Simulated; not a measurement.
**ThGeO4 (I4_1/amd): seeking the equilibrium cell**

Aim: the volume at which the pressure of ThGeO4 (I4_1/amd) vanishes.

Method: DFT PBE, scalar-relativistic, plane waves, PAW.

4 further runs of the same task are left out: 4 set aside as unsound or not needed.

## 1. The system as given

It takes space group I4_1/amd (No. 141, tetragonal). Conventional cell: a = 7.418 Å, b = 7.418 Å, c = 6.709 Å, α = 90.00°, β = 90.00°, γ = 90.00°. Th (site symmetry -4m2) is surrounded by 8 O at 2.42 to 2.54 Å. Around Ge (site symmetry -4m2) lie 4 O at 1.80 Å. O (site symmetry m) has 1 Ge at 1.80 Å and 2 Th at 2.42 to 2.54 Å as nearest neighbours.

Coordinates:

```
Th Ge O
1.0
    -3.70894    3.70894    3.35446
     3.70894   -3.70894    3.35446
     3.70894    3.70894   -3.35446
Th Ge O
2 2 8
Direct
  0.00000 0.00000 0.00000
  0.75000 0.25000 0.50000
  0.50000 0.50000 0.00000
  0.25000 0.75000 0.50000
  0.50170 0.32140 0.18030
  0.07140 0.39110 0.31970
  0.14110 0.32140 0.81970
  0.07140 0.75170 0.68030
  0.24830 0.92860 0.31970
  0.67860 0.49830 0.81970
  0.60890 0.92860 0.68030
  0.67860 0.85890 0.18030
```

## 2. First run, at the start cell

The input, input.yaml:

```yaml
crystal:
  lattice:
    - [-3.7089389384, 3.7089389384, 3.3544608185]
    - [3.7089389384, -3.7089389384, 3.3544608185]
    - [3.7089389384, 3.7089389384, -3.3544608185]
  atoms:
    - { symbol: Th, position: [0.0, 0.0, 0.0] }
    - { symbol: Th, position: [0.75, 0.25, 0.5] }
    - { symbol: Ge, position: [0.5, 0.5, 0.0] }
    - { symbol: Ge, position: [0.25, 0.75, 0.5] }
    - { symbol: O, position: [0.5017, 0.3214, 0.1803] }
    - { symbol: O, position: [0.0714, 0.3911, 0.3197] }
    - { symbol: O, position: [0.1411, 0.3214, 0.8197] }
    - { symbol: O, position: [0.0714, 0.7517, 0.6803] }
    - { symbol: O, position: [0.2483, 0.9286, 0.3197] }
    - { symbol: O, position: [0.6786, 0.4983, 0.8197] }
    - { symbol: O, position: [0.6089, 0.9286, 0.6803] }
    - { symbol: O, position: [0.6786, 0.8589, 0.1803] }
basis:
  ecutwfc: 420
  ecutrho_ratio: 4
kpoints:
  mp_grid: { grid: [4, 4, 4] }
hamiltonian:
  xc: pbe
scf:
  occupations: { method: gaussian, width: 0.05 }
output:
  forces: true
  stress: true
  eigenvalues: true
```

The run is started by

```
$ dft run input.yaml --threads 4 --pin off --max-ram 10240MiB --backend cpu --events-out ev --progress --plain --runs-dir out
```

Output, cut to the lines that bear on the results:

```text
Warning: RAYON_NUM_THREADS=4 ignored (pool sized by the plan → 4); use --threads N
[...]
Pseudopotentials: kind: paw
Pseudopotential: Th, paw, valence charge 12, recommended cutoff 420 eV (normal), Th.paw
Pseudopotential: Ge, paw, valence charge 14, recommended cutoff 420 eV (normal), Ge.paw
Pseudopotential: O, paw, valence charge 6, recommended cutoff 420 eV (normal), O.paw
Functional definition: PBE
[...]
Crystal: 12 atoms, lattice volume = 184.579 Å³
Basis set: ecut = 420 eV, 3627 PW (Γ), exchange–correlation on 90×90×90 points (8 copies of the dense FFT grid, shifted against one another)
Bands: 62, of which v1, the nominal top of the filled ones, is band 50 counted from 1 (49 counted from 0)
Symmetry: 16 space group operations
[...]
E sigma→0 (E₀):  -39610.072455 eV
Fermi energy:    8.638417 eV
[...]
--- Forces (eV/Å), atoms counted from 1 ---
  atom   1  Th     0.00000000     0.00000000     0.00000000
  atom   2  Th     0.00000000     0.00000000     0.00000000
  atom   3  Ge    -0.00000000     0.00000000     0.00000000
  atom   4  Ge    -0.00000000    -0.00000000     0.00000000
  atom   5  O      0.00000000     0.04047344    -0.12719558
  atom   6  O     -0.04047344     0.00000000    -0.12719558
  atom   7  O     -0.00000000    -0.04047344    -0.12719558
  atom   8  O      0.04047344     0.00000000    -0.12719558
[...]
--- Stress (GPa, compression-positive) ---
       -5.951949      -0.000000       0.000000
       -0.000000      -5.951949       0.000000
        0.000000       0.000000      -7.805160
  P = ⅓ Tr σ = -6.5697 GPa (-65.697 kbar)
--- Band table (eV; the first three rows and the last of 13) ---
[...]
```

It took 2.9 s on 4 threads of Arm Neoverse V1, shared host; peak memory 0.67 GiB.

This gives: volume 15.382 Å³/atom, pressure -6.57 GPa, gap on the mesh 3.70 eV.

## 3. The same volume, run 2

Changes to input.yaml since step 2:

```diff
@@ -31 +31,5 @@
   eigenvalues: true
+relax:
+  f_tol: 0.04
+  max_steps: 40
+  cell: { stress_tol: 0.4, fix: [volume] }
```

The run is started by

```
$ dft run input.yaml --threads 4 --pin off --max-ram 10240MiB --backend cpu --events-out ev --progress --plain --runs-dir out
```

Output:

```text
Warning: RAYON_NUM_THREADS=4 ignored (pool sized by the plan → 4); use --threads N
Engine: dft, aarch64-unknown-linux-gnu
[... 5 set-up lines as earlier in the session ...]
  parameter kappa = 0.804
  parameter beta = 0.06672455060314922
  exchange = pbe_x(kappa = kappa, mu = beta*pi^2/3)
  correlation = pbe_c(beta = beta)
Crystal: 12 atoms, lattice volume = 184.579 Å³
Basis set: ecut = 420 eV, 3627 PW (Γ), exchange–correlation on 90×90×90 points (8 copies of the dense FFT grid, shifted against one another)
Bands: 62, of which v1, the nominal top of the filled ones, is band 50 counted from 1 (49 counted from 0)
[... 1 set-up line as earlier in the session ...]
Space group: I41/amd (ITA 141), of the structure as read, at distance tolerance 5.7e-5 Å
k-points: 13 of 64
Non-local potential: Th, projectors of the file, l = 0: 3, l = 1: 2, l = 2: 2, l = 3: 3
Non-local potential: Ge, projectors of the file, l = 0: 2, l = 1: 2, l = 2: 3, l = 3: 1
Non-local potential: O, projectors of the file, l = 0: 2, l = 1: 2, l = 2: 1
PAW form: soft (Blöchl's): semilocal exchange-correlation on the pseudo side does not see the compensation charge
PAW one-centre angular grid: Th, 590 points (default); XC on 64 Gauss nodes
PAW one-centre angular grid: Ge, 590 points (default); XC on 64 Gauss nodes
PAW one-centre angular grid: O, 110 points (default); XC on 64 Gauss nodes
Initial density: superposition of atomic densities (neutral atoms: chi_scale 0, normalization atom), corrected by the library's trained network
Initial wavefunctions: pseudopotential atomic-orbital guess
Functional: x = pbe(κ = 0.804, μ = 0.2195149727645171), c = pbe(β = 0.06672455060314922)
SCF iter   1: F=—  HF=-39610.065143 eV  |F-HF|=—  |Δ(HF+E_count)|=         —  Δρ=2.89e-3  dr2=6.49e-3  ethr=1.77e-3  ⟨swp⟩=5.5  Hψ=3025  notcnv=0
preconditioner: auto → Resta (q_TF=auto, 2.463 Å⁻¹)  ε∞=3.9  [insulator: Δε(μ)=3.711 eV  Ē_g=15.678 eV  σ=0.050 eV  W_gap=1.00  n_scr=46 (ndim 8)  ℏωp=26.8 eV  f_vac=0.092  D(μ)=0.00/eV (n_scr^D=0)  ε∞_Penn≈3.9]
SCF iter   2: F=—  HF=-39610.069278 eV  |F-HF|=—  |Δ(HF+E_count)|=   4.13e-3  Δρ=1.58e-3  dr2=1.37e-3  ethr=6.49e-6  ⟨swp⟩=2.0  Hψ=1610  notcnv=0  defer=6
SCF iter   3: F=—  HF=-39610.071963 eV  |F-HF|=—  |Δ(HF+E_count)|=   2.69e-3  Δρ=6.35e-4  dr2=4.07e-4  ethr=1.37e-6  ⟨swp⟩=2.0  Hψ=1221  notcnv=0  defer=6
SCF iter   4: F=—  HF=-39610.072318 eV  |F-HF|=—  |Δ(HF+E_count)|=   3.54e-4  Δρ=8.35e-5  dr2=8.20e-6  ethr=4.07e-7  ⟨swp⟩=2.0  Hψ=1157  notcnv=0  defer=6
SCF iter   5: F=—  HF=-39610.072453 eV  |F-HF|=—  |Δ(HF+E_count)|=   1.36e-4  Δρ=2.52e-5  dr2=8.94e-7  ethr=8.20e-9  ⟨swp⟩=2.0  Hψ=1381  notcnv=0  defer=6
SCF iter   6: F=—  HF=-39610.072455 eV  |F-HF|=—  |Δ(HF+E_count)|=   1.82e-6  Δρ=7.73e-6  dr2=1.01e-7  ethr=1.00e-10  ⟨swp⟩=10.7  Hψ=3896  notcnv=0
SCF iter   7: F=-39610.072455 eV  HF=-39610.072455 eV  |F-HF|=2.81e-8  |Δ(HF+E_count)|=   8.40e-8  Δρ=3.29e-6  dr2=2.22e-8  ethr=1.00e-10  ⟨swp⟩=4.0  Hψ=2600  notcnv=0
SCF 1 converged in 7 iterations: F = -39610.072455 eV  dr2 = 2.22e-8
relax step   1: F+E_penalty+E_count = -39610.07245526 eV  Δ(F+E_penalty+E_count) = +0.000e0 eV  max|allowed force component| = 1.272e-1 eV/Å  Δτ_max = 0.0000 Å  P = -6.570 GPa  Ω = 184.579 Å³  fix = [volume]  reactions: volume -6.570 GPa  (7 SCF iters, dr2 threshold 1.00e-7 eV, accepted)
[... 11 lines left out ...]
relax step   2: F+E_penalty+E_count = -39610.08343026 eV  Δ(F+E_penalty+E_count) = -1.097e-2 eV  max|allowed force component| = 8.262e-2 eV/Å  Δτ_max = 0.0146 Å  P = -6.052 GPa  Ω = 184.579 Å³  energy of the carried Pulay correction = +1.993e-16 eV  fix = [volume]  reactions: volume -6.052 GPa  (5 SCF iters, dr2 threshold 1.20e-6 eV, accepted)
[... 9 lines left out ...]
relax step   3: F+E_penalty+E_count = -39610.08855419 eV  Δ(F+E_penalty+E_count) = -5.124e-3 eV  max|allowed force component| = 1.737e-2 eV/Å  Δτ_max = 0.0024 Å  P = -6.159 GPa  Ω = 184.579 Å³  energy of the carried Pulay correction = +3.986e-16 eV  fix = [volume]  reactions: volume -6.159 GPa  (5 SCF iters, dr2 threshold 1.20e-6 eV, accepted)
[... 8 lines left out ...]
relax step   4: F+E_penalty+E_count = -39610.08914702 eV  Δ(F+E_penalty+E_count) = -5.928e-4 eV  max|allowed force component| = 1.772e-2 eV/Å  Δτ_max = 0.0000 Å  P = -6.154 GPa  Ω = 184.579 Å³  fix = [volume]  reactions: volume -6.154 GPa  stress off target by 5.55e-2 GPa on what of the cell is left free  SCF on the basis re-selected at this cell (its energy is not comparable with the rows above)  (4 SCF iters)
basis re-selected at this cell: Δ(F+E_penalty+E_count) = -5.928e-4 eV, ΔP = +0.005 GPa vs the last step (what re-selecting the basis moved, of the pressure what is left beyond the Pulay correction that the steps carried, after the strain that the cell walked since its last selection, with what the two solves' SCF thresholds leave and, on support functions, any second-order correction that the steps lacked; it is no measure of the basis error at this ecutwfc). This SCF's stress stands 5.55e-2 GPa from its target on what of the cell is left free (relax.cell.stress_tol is 4.00e-1 GPa) and its largest allowed force component is 1.77e-2 eV/Å (relax.f_tol is 4.00e-2 eV/Å): within both
SCF converged after 4 iterations
Free energy (F): -39610.089147 eV
Harris-Foulkes:  -39610.089147 eV  (|F-HF|=7.94e-9)
Internal energy: -39610.089147 eV  (E = F + TS)
E sigma→0 (E₀):  -39610.089147 eV
Fermi energy:    8.619903 eV
--- Per-component energies (eV) ---
  E_band       = -470.804149
  E_kinetic    = 2068.575345
  E_local      = -9452.703224  (includes V_loc(G=0)·N_el)
  E_nonlocal   = 1546.555039
  E_hartree    = 3810.937491
  E_xc         = -1516.938184
  E_vxc        = -1234.181105  (∫ρ·V_xc dr)
  E_paw        = -29410.635320  (= ΣΔE_a)
  E_vpaw       = -1020.944394  (= ΣTr[D̂ρ^β])
  E_aug_tail   = 0.019807  (compensation charges beyond the density's cutoff)
  E_ewald      = -6655.900100
  E_smearing   = -0.000000  (= −TS)
  E_closure    = -0.000000  (closes the sum)
  Σ components = -39610.089147   (vs F -39610.089147, Δ=0.00e0)
--- Forces (eV/Å), atoms counted from 1 ---
  atom   1  Th     0.00000000    -0.00000000     0.00000000
  atom   2  Th     0.00000000     0.00000000     0.00000000
  atom   3  Ge     0.00000000    -0.00000000     0.00000000
  atom   4  Ge     0.00000000    -0.00000000     0.00000000
  atom   5  O      0.00000000    -0.01772211    -0.00965322
  atom   6  O      0.01772211     0.00000000    -0.00965322
  atom   7  O     -0.00000000     0.01772211    -0.00965322
  atom   8  O     -0.01772211    -0.00000000    -0.00965322
  atom   9  O     -0.00000000     0.01772211     0.00965322
  atom  10  O      0.01772211     0.00000000     0.00965322
  atom  11  O     -0.00000000    -0.01772211     0.00965322
  atom  12  O     -0.01772211    -0.00000000     0.00965322
  max |Σ_I F_I| component: 6.07e-18 eV/Å
--- Stress (GPa, compression-positive) ---
       -6.125842      -0.000000       0.000000
       -0.000000      -6.125842      -0.000000
        0.000000       0.000000      -6.209087
  P = ⅓ Tr σ = -6.1536 GPa (-61.536 kbar)
--- Band table (eV; the first three rows and the last of 13) ---
  k-point 0: bands = ["-30.0577", "-30.0129", "-16.4423", "-16.4423", "-16.4412", "-16.4412", "-16.3994", "-16.3993", "-16.2540", "-16.2524", "-16.2415", "-16.2405", "-10.7397", "-10.6347", "-10.5375", "-10.5375", "-10.4372", "-10.2171", "-9.4169", "-9.4169", "-7.5828", "-7.5828", "-7.4587", "-6.5013", "-6.4492", "-6.4492", "-0.1178", "0.6793", "2.3215", "2.9953", "3.1014", "3.1014", "4.1410", "4.2777", "4.2777", "4.3224", "4.6187", "5.3867", "5.3867", "5.7630", "5.7727", "5.7727", "6.1203", "6.1203", "6.2851", "6.4615", "6.4639", "6.6328", "6.6328", "6.7065", "10.4847", "11.8264", "11.8433", "12.0679", "12.1141", "12.1141", "12.1949", "12.1949", "12.3134", "12.3280", "12.3717", "12.3717"]
[... 3 lines left out ...]
--- Relaxed structure (3 steps of the walk, 3 accepted, 1 SCFs on fresh bases) ---
  F+E_penalty+E_count = -39610.08914702 eV   max|allowed force component| = 1.772e-2 eV/Å   (the final SCF, on the basis selected at the relaxed cell)
  cell:  # Å, volume = 184.5789 Å³
    - [-3.7258622204507574, 3.7258622204507574, 3.3240573527744837]
    - [3.7258622204507574, -3.7258622204507574, 3.3240573527744837]
    - [3.7258622204507574, 3.7258622204507574, -3.3240573527744837]
  atoms:
    - { symbol: Th, position: [4.206525165081611e-20, 2.2577159225237146e-20, -4.634268928681786e-34] }
    - { symbol: Th, position: [0.75, 0.24999999999999997, 0.49999999999999994] }
    - { symbol: Ge, position: [0.5, 0.5, 1.5497717521241039e-34] }
    - { symbol: Ge, position: [0.24999999999999997, 0.75, 0.49999999999999994] }
    - { symbol: O, position: [0.4990647735755095, 0.31946451343681076, 0.1796002601386987] }
    - { symbol: O, position: [0.06946451343681065, 0.3898642532981119, 0.32039973986130127] }
    - { symbol: O, position: [0.13986425329811192, 0.3194645134368107, 0.8203997398613012] }
    - { symbol: O, position: [0.06946451343681066, 0.7490647735755095, 0.6796002601386988] }
    - { symbol: O, position: [0.2509352264244905, 0.9305354865631892, 0.3203997398613013] }
    - { symbol: O, position: [0.6805354865631894, 0.5009352264244906, 0.8203997398613012] }
    - { symbol: O, position: [0.610135746701888, 0.9305354865631892, 0.6796002601386988] }
    - { symbol: O, position: [0.6805354865631893, 0.860135746701888, 0.1796002601386987] }
```

It took 13 s on 4 threads of Arm Neoverse V1, shared host; peak memory 0.7 GiB.

Relaxation path:

| step | energy from step 1 (meV/atom) | largest force component (eV/Å) | pressure (GPa) | volume (Å³/atom) |
| --- | --- | --- | --- | --- |
| 1 | 0.0 | 0.127 | -6.57 | 15.382 |
| 2 | -0.9 | 0.083 | -6.05 | 15.382 |
| 3 | -1.3 | 0.017 | -6.16 | 15.382 |
| 4 | -1.4 | 0.018 | -6.15 | 15.382 |

Step 1 is the start. Step 4 repeats the geometry before it on a plane-wave basis chosen anew for the final cell, which leaves the energy as it was.

Result: volume 15.382 Å³/atom, pressure -6.15 GPa, mesh gap 3.73 eV.

(Part 1 of 3 ends here.)
